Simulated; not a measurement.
# GePN (singlet): trial inputs and their diagnosis at a displaced geometry (v1)

2 inputs are run for GePN (singlet) as typed; the log has to tell whether the result can be used and what must change.

Computed with an electronic-structure code, Gaussian basis. Level: the settings change from run to run.

29 further runs of the same task are left out: 9 for a known fault of the program, 9 that didn't finish, 11 set aside as unsound or not needed. Runs told in other sessions of the task aren't counted.

### Step 1. The geometry

The geometry is a PBE0/def2-TZVP stationary point (not a proven minimum) with its atoms shifted at random (size 0.040 Å). No spin-orbit coupling is included. The filled d shell of Ge may be among the frozen orbitals whatever the setting's name suggests.

3 atoms, charge 0, spin multiplicity 1.

Atoms are counted from 1 here; the program's logs count them from 0.

Bond lengths: Ge1–P2 2.267 Å, P2–N3 1.552 Å. Angles: Ge1–P2–N3 176.8°.

### Step 2. Try 1

File in.yaml:

```yaml
crystal:
  periodic: [false, false, false]
  atoms:
    - {symbol: Ge, position_ang: [0.033734, -0.025151, -0.189141]}
    - {symbol: P, position_ang: [-0.016266, -0.025151, -0.239141]}
    - {symbol: N, position_ang: [0.031698, 0.034159, -1.788899]}
basis:
  gaussian: {orbitals: cc-pVDZ}
magnetization: {spin_polarized: true, initial_magnetization: 0}
hamiltonian: {xc: hf}
output: {orbitals: {seedname: orbitals}}
```

The run is started by

```sh
dft run in.yaml --threads 1 --pin off --events-out ev --progress --plain --max-ram 2393MiB
```

Standard output:

```text
Functional definition: HF
  name "HF"
  cite "Fock, Z. Phys. 61, 126 (1930) doi:10.1007/BF01340294"
  parent pbe
  exchange = exact_x
  correlation = 0
650 factors; integrals over basis functions are off by at most 5.7e-4 eV
mean field evaluation 1: about -8296.2072 eV, gradient 3.7e2 eV
mean field evaluation 2: about -8296.3775 eV, gradient 3.7e2 eV
mean field evaluation 4: about -8383.3863 eV, gradient 9.7e1 eV
mean field evaluation 8: about -8423.4901 eV, gradient 5.5e-1 eV
mean field evaluation 16: about -8423.5988 eV, gradient 5.9e-1 eV
mean field evaluation 32: about -8423.5792 eV, gradient 1.3e-1 eV
mean field evaluation 64: about -8423.4608 eV, gradient 1.1e0 eV
mean field evaluation 96: about -8416.3235 eV, gradient 1.7e1 eV
mean field evaluation 128: about -8415.5263 eV, gradient 3.3e1 eV
mean field evaluation 160: about -8418.1676 eV, gradient 2.3e1 eV
mean field evaluation 192: about -8414.9397 eV, gradient 8.0e0 eV
mean field evaluation 224: about -8413.7155 eV, gradient 1.4e1 eV
mean field evaluation 256: about -8417.8099 eV, gradient 2.2e1 eV
mean field evaluation 288: about -8417.4531 eV, gradient 2.1e1 eV
mean field evaluation 320: about -8389.9107 eV, gradient 1.1e2 eV
a density is far from that of the atoms, so the factors are made again for it
802 factors; integrals over basis functions are off by at most 3.3e-5 eV
mean field -8423.68971260 eV, -309.5648871562 hartree, gradient 8.5e-6 eV, S^2 0.508673; 0 other end points of the search recorded, 0 dependent functions left out
reference -8423.68971260 eV, -309.5648871562 hartree; 27, 27 occupied and 32, 32 virtual orbitals, 802 factors
Total energy: -8423.68971260 eV, -309.5648871562 hartree
```

Wall time 11 s (1 thread of Arm Neoverse V1, shared host).

**Diagnosis.** The run converged, which proves nothing about the input. One atom lies on top of another. The shortest distance is 0.07 Å, against 1.55 Å in the geometry of step 1. Its energy belongs to another geometry. To mend it, restore its position.

### Step 3. Try 2

File in.yaml:

```yaml
crystal:
  periodic: [false, false, false]
  atoms:
    - {symbol: Ge, position_ang: [-0.015433, -0.009008, 2.028040]}
    - {symbol: P, position_ang: [-0.016266, -0.025151, -0.239141]}
    - {symbol: N, position_ang: [0.031698, 0.034159, -1.788899]}
basis:
  gaussian: {orbitals: def2-mTZVP}
correlation: {method: fic_mrcisd_q, electrons: outside_noble_gas, active_space: {window: {electrons: 2, orbitals: 2}, states: [{multiplicity: 1, weights: [-1, 1]}]}}
```

Launched as before.

Standard output:

```text
Error: set 0 asks for 2 states and needs as many positive weights; it has [-1.0, 1.0]
```

Run time: 0.03 s. Hardware: 1 thread of Arm Neoverse V1, shared host.

What is wrong: The run was refused. The list of states asked for (weights, spin or count) can't be met. Fix: mend what the message names.

### Step 4. How the runs ended

```
try                     level      ended                                                               cause    time
  1                HF/cc-pVDZ  converged                                     one atom lies on top of another    11 s
  2  MRCISD+Q(2,2)/def2-mTZVP    refused  the list of states asked for (weights, spin or count) can't be met  0.03 s
```

1 converged, 1 refused. The input that converges on a wrong geometry or spin is the dangerous one: no error points at it, so geometry and ⟨S²⟩ have to be checked.
